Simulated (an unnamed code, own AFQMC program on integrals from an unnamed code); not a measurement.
**WN2 (triplet): quantum Monte Carlo beside coupled cluster, def2-SVP**

Aim: compute WN2 (triplet) with auxiliary-field quantum Monte Carlo on the same integrals as coupled cluster, and set the energies side by side.

Program: unnamed code, Gaussian basis, and an in-house AFQMC program on its integrals; all values are calculated. Level of theory: def2-SVP, frozen cores. These are calculated values, not measurements.

To be run: PBE (unrestricted); r2SCAN (unrestricted); PBE0 (unrestricted); B3LYP (unrestricted); CCSD(T) on UHF; wB97M-V (unrestricted); B2PLYP (unrestricted); CCSDT(Q) on UHF; CCSD(T) on UHF; Phaseless AFQMC, single-determinant trial on UHF.

4 further runs of the same task are left out: 4 that didn't finish.

## Step 1: The system

The geometry is a PBE0/def2-TZVP stationary point (not a proven minimum) of the parent state, kept for this charge and spin. No spin-orbit coupling is included. Elements past krypton take def2 core potentials.

3 atoms, charge 0, spin multiplicity 3.

Atoms are counted from 1 here; the program's logs count them from 0.

Bond lengths: W1–N2 1.660 Å, W1–N3 2.037 Å. Angles: N2–W1–N3 104.7°.

## Step 2: PBE (unrestricted)

The input, in.yaml:

```yaml
crystal:
  periodic: [false, false, false]
  atoms:
    - {symbol: W, position_ang: [0.000000, 0.139145, -0.057727]}
    - {symbol: N, position_ang: [0.000000, -1.180739, -1.064829]}
    - {symbol: N, position_ang: [0.000000, -0.645561, 1.822504]}
basis:
  gaussian: {orbitals: def2-SVP}
magnetization: {spin_polarized: true, initial_magnetization: 2}
hamiltonian: {xc: {name: PBE}}
output: {orbitals: {seedname: orbitals}}
```

The run is started by

```
$ dft run in.yaml --threads 1 --pin off --events-out ev --progress --plain --max-ram 5632MiB --backend cpu
```

The log of the run:

```text
Functional definition: PBE
  name "PBE"
  cite "Perdew, Burke & Ernzerhof, Phys. Rev. Lett. 77, 3865 (1996) doi:10.1103/PhysRevLett.77.3865"
  parent pbe
  parameter kappa = 0.804
  parameter beta = 0.06672455060314922
  exchange = pbe_x(kappa = kappa, mu = beta*pi^2/3)
  correlation = pbe_c(beta = beta)
651 factors; their error is unknown
mean field evaluation 1: about -4775.6819 eV, gradient 7.0e1 eV
mean field evaluation 2: about -4461.5922 eV, gradient 2.1e2 eV
mean field evaluation 4: about -4720.3836 eV, gradient 1.1e2 eV
mean field evaluation 8: about -4797.0564 eV, gradient 2.0e0 eV
mean field evaluation 16: about -4797.0358 eV, gradient 1.6e-3 eV
mean field evaluation 32: about -4795.4877 eV, gradient 6.3e-2 eV
mean field -4797.03584145 eV, -176.2878156256 hartree, gradient 3.8e-5 eV, S^2 2.008708; 10 other end points of the search recorded, 0 dependent functions left out
reference -4797.03588578 eV, -176.2878172546 hartree; 15, 13 occupied and 45, 47 virtual orbitals, 651 factors
Total energy: -4797.03588578 eV, -176.2878172546 hartree
```

Wall time 5 s (1 thread of AMD EPYC 7R13 (Zen 3), shared host); peak memory 1.6 GiB.

From the report: ⟨S²⟩ of the determinant 2.009 (pure triplet: 2.00).

## Step 3: r2SCAN (unrestricted)

in.yaml: that of step 2 with these lines changed.

```diff
@@ -9,3 +9,2 @@
 magnetization: {spin_polarized: true, initial_magnetization: 2}
-hamiltonian: {xc: {name: PBE}}
-output: {orbitals: {seedname: orbitals}}
+hamiltonian: {xc: {name: r2SCAN}}
```

Same command.

The log of the run:

```text
Functional definition: r2SCAN
  name "r2SCAN"
  cite "Furness, Kaplan, Ning, Perdew & Sun, J. Phys. Chem. Lett. 11, 8208 (2020) doi:10.1021/acs.jpclett.0c02405"
  cite "Furness, Kaplan, Ning, Perdew & Sun, J. Phys. Chem. Lett. 11, 9248 (2020) doi:10.1021/acs.jpclett.0c03077"
  parent r2scan
  parameter k0 = 0.174
  parameter k1 = 0.065
  parameter a1 = 4.9479
  exchange = r2scan_x(k0 = k0, k1 = k1, a1 = a1)
  correlation = r2scan_c
651 factors; their error is unknown
mean field evaluation 1: about -4779.3430 eV, gradient 6.5e1 eV
mean field evaluation 2: about -4497.3946 eV, gradient 2.0e2 eV
mean field evaluation 4: about -4743.2107 eV, gradient 9.4e1 eV
mean field evaluation 8: about -4798.1019 eV, gradient 1.3e0 eV
mean field evaluation 16: about -4798.0806 eV, gradient 7.3e-2 eV
mean field evaluation 32: about -4798.0835 eV, gradient 6.0e-5 eV
mean field -4798.08351875 eV, -176.3263170563 hartree, gradient 2.1e-5 eV, S^2 2.092654; 4 other end points of the search recorded, 0 dependent functions left out
reference -4798.08354549 eV, -176.3263180390 hartree; 15, 13 occupied and 45, 47 virtual orbitals, 651 factors
Total energy: -4798.08354549 eV, -176.3263180390 hartree
```

Run time: 9.5 s. Hardware: 1 thread of AMD EPYC 7R13 (Zen 3), shared host; peak memory 1.6 GiB.

From the report: ⟨S²⟩ of the determinant 2.093 (pure triplet: 2.00).

## Step 4: PBE0 (unrestricted)

in.yaml: that of step 3 with these lines changed.

```diff
@@ -9,2 +9,3 @@
 magnetization: {spin_polarized: true, initial_magnetization: 2}
-hamiltonian: {xc: {name: r2SCAN}}
+hamiltonian: {xc: {name: PBE0}}
+output: {orbitals: {seedname: orbitals}}
```

Same command.

The log of the run, cut to the lines that bear on the results:

```text
Functional definition: PBE0
  name "PBE0"
  cite "Adamo & Barone, J. Chem. Phys. 110, 6158 (1999) doi:10.1063/1.478522"
  cite "Perdew, Burke & Ernzerhof, Phys. Rev. Lett. 77, 3865 (1996) doi:10.1103/PhysRevLett.77.3865"
  parent pbe
[...]
597 factors; integrals over basis functions are off by at most 1.0e-3 eV
[...]
mean field -4794.55821364 eV, -176.1967644830 hartree, gradient 1.2e-5 eV, S^2 2.234173; 5 other end points of the search recorded, 0 dependent functions left out
reference -4794.55824763 eV, -176.1967657319 hartree; 15, 13 occupied and 45, 47 virtual orbitals, 597 factors
Total energy: -4794.55824763 eV, -176.1967657319 hartree
```

Run time: 4.6 s. Hardware: 1 thread of AMD EPYC 7R13 (Zen 3), shared host; peak memory 1.6 GiB.

From the report: ⟨S²⟩ of the determinant 2.234 (pure triplet: 2.00).

## Step 5: B3LYP (unrestricted)

in.yaml: that of step 4 with these lines changed.

```diff
@@ -9,3 +9,2 @@
 magnetization: {spin_polarized: true, initial_magnetization: 2}
-hamiltonian: {xc: {name: PBE0}}
-output: {orbitals: {seedname: orbitals}}
+hamiltonian: {xc: {name: B3LYP}}
```

Launched as before.

The log of the run, cut to the lines that bear on the results:

```text
Functional definition: B3LYP
  name "B3LYP"
  cite "Stephens, Devlin, Chabalowski & Frisch, J. Phys. Chem. 98, 11623 (1994) doi:10.1021/j100096a001"
  cite "Becke, Phys. Rev. A 38, 3098 (1988) doi:10.1103/PhysRevA.38.3098"
  cite "Lee, Yang & Parr, Phys. Rev. B 37, 785 (1988) doi:10.1103/PhysRevB.37.785"
  cite "Vosko, Wilk & Nusair, Can. J. Phys. 58, 1200 (1980) doi:10.1139/p80-159"
[...]
597 factors; integrals over basis functions are off by at most 1.0e-3 eV
[...]
mean field -4799.12892516 eV, -176.3647350331 hartree, gradient 1.6e-5 eV, S^2 2.126431; 5 other end points of the search recorded, 0 dependent functions left out
reference -4799.12913921 eV, -176.3647428996 hartree; 15, 13 occupied and 45, 47 virtual orbitals, 597 factors
Total energy: -4799.12913921 eV, -176.3647428996 hartree
```

Wall time 4 s (1 thread of AMD EPYC 7R13 (Zen 3), shared host); peak memory 1.6 GiB.

From the report: ⟨S²⟩ of the determinant 2.126 (pure triplet: 2.00).

## Step 6: CCSD(T) on UHF

in.yaml: that of step 5 with these lines changed.

```diff
@@ -9,2 +9,2 @@
 magnetization: {spin_polarized: true, initial_magnetization: 2}
-hamiltonian: {xc: {name: B3LYP}}
+correlation: {method: ccsd_t, electrons: outside_noble_gas, hamiltonian_folder: ham}
```

The run is started by

```
$ dft run in.yaml --threads 1 --pin off --events-out ev --progress --plain --max-ram 16896MiB --backend cuda --devices 0, --max-vram 18GiB
```

The log of the run, cut to the lines that bear on the results:

```text
Functional definition: HF
  name "HF"
  cite "Fock, Z. Phys. 61, 126 (1930) doi:10.1007/BF01340294"
  parent pbe
[...]
597 factors; integrals over basis functions are off by at most 1.0e-3 eV
[...]
mean field -4763.05038688 eV, -175.0388732065 hartree, gradient 2.7e-6 eV, S^2 3.396648; 36 other end points of the search recorded, 0 dependent functions left out
determinant -4763.05038688 eV, -175.0388732065 hartree, with singles and doubles -4775.65587696 eV, -175.5021164225 hartree
determinant -4762.87184362 eV, -175.0323118627 hartree, with singles and doubles -4775.44289548 eV, -175.4942894976 hartree
determinant -4762.16785180 eV, -175.0064406405 hartree, with singles and doubles -4774.31008045 eV, -175.4526593128 hartree
determinant -4762.13329073 eV, -175.0051705443 hartree, with singles and doubles -4774.28805930 eV, -175.4518500505 hartree
[...]
determinant -4763.05038688 eV, -175.0388732065 hartree, with singles and doubles -4775.82307162 eV, -175.5082607128 hartree
determinant -4762.87184362 eV, -175.0323118627 hartree, with singles and doubles -4775.66073013 eV, -175.5022947732 hartree
determinant -4761.46957950 eV, -174.9807796065 hartree, with singles and doubles -4775.72499215 eV, -175.5046563587 hartree
6 core orbitals not correlated: weight in the atoms' cores, before any rotation towards them, 0.980 or more for the frozen orbitals, at most 0.015 for the correlated occupied ones
reference -4763.05038688 eV, -175.0388732065 hartree; 9, 7 occupied and 45, 47 virtual orbitals, 597 factors
second order -11.50200609 eV of doubles, -0.00000000 eV of singles
cycle   1  -12.77268816 eV  change   -3.4e-6 eV  update   4.0e-6
perturbative correction -0.85335558 eV, -0.0313602390 hartree
WARN: the results are in doubt because among natural orbitals full CI differs from the method by -0.104 eV
Total energy: -4776.67643062 eV, -175.5396210777 hartree
In doubt: among natural orbitals full CI differs from the method by -0.104 eV
```

It took 41 s on 1 × NVIDIA H100 80GB HBM3 with 1 thread of AMD EPYC 7R13 (Zen 3), shared host; peak host memory 1.6 GiB.

From the report: ⟨S²⟩ of the determinant 3.397 (pure triplet: 2.00); correlation -13.6260 eV; T1 0.102; largest double amplitude 0.16. The determinant is far from a pure spin state, so its energy mixes those of several spin states (harmless only where they are near-degenerate, as at dissociation). The program marks this result as in doubt; its last lines say why.

This run also writes the integrals to the folder ham.

## Step 7: wB97M-V (unrestricted)

in.yaml: that of step 6 with these lines changed.

```diff
@@ -9,2 +9,3 @@
 magnetization: {spin_polarized: true, initial_magnetization: 2}
-correlation: {method: ccsd_t, electrons: outside_noble_gas, hamiltonian_folder: ham}
+hamiltonian: {xc: {name: wB97M-V}}
+output: {orbitals: {seedname: orbitals}}
```

The run is started by

```
$ dft run in.yaml --threads 1 --pin off --events-out ev --progress --plain --max-ram 5632MiB --backend cpu
```

The log of the run, cut to the lines that bear on the results:

```text
Functional definition: wB97M-V
  name "wB97M-V"
  cite "Mardirossian & Head-Gordon, J. Chem. Phys. 144, 214110 (2016) doi:10.1063/1.4952647"
  cite "Becke, J. Chem. Phys. 107, 8554 (1997) doi:10.1063/1.475007"
  cite "Vydrov & Van Voorhis, J. Chem. Phys. 133, 244103 (2010) doi:10.1063/1.3521275"
  # Of w^i u^j: cxij and so on, Table III.
[...]
  gx(w, u) = 1 - cx + cx01*u + cx10*w
  gss(w, u) = css00 + css04*u^4 + css10*w + css20*w^2 + css43*w^4*u^3
  gos(w, u) = cos00 + cos10*w + (cos20 + cos21*u)*w^2 + (cos60 + cos61*u)*w^6
[...]
      + integral(e_c_pw_mod_opposite_spin*gos(b97_w_opposite, b97_u_opposite)) + vv10(b, c)
597 factors; integrals over basis functions are off by at most 1.0e-3 eV
135 factors; integrals over basis functions are off by at most 6.1e-4 eV
[...]
mean field -4794.43608402 eV, -176.1922763022 hartree, gradient 1.9e-5 eV, S^2 2.360893; 5 other end points of the search recorded, 0 dependent functions left out
reference -4794.43613421 eV, -176.1922781468 hartree; 15, 13 occupied and 45, 47 virtual orbitals, 597 factors
Total energy: -4794.43613421 eV, -176.1922781468 hartree
```

It took 18 s on 1 thread of AMD EPYC 7R13 (Zen 3), shared host; peak memory 1.6 GiB.

From the report: ⟨S²⟩ of the determinant 2.361 (pure triplet: 2.00).

(Part 1 of 2 ends here.)
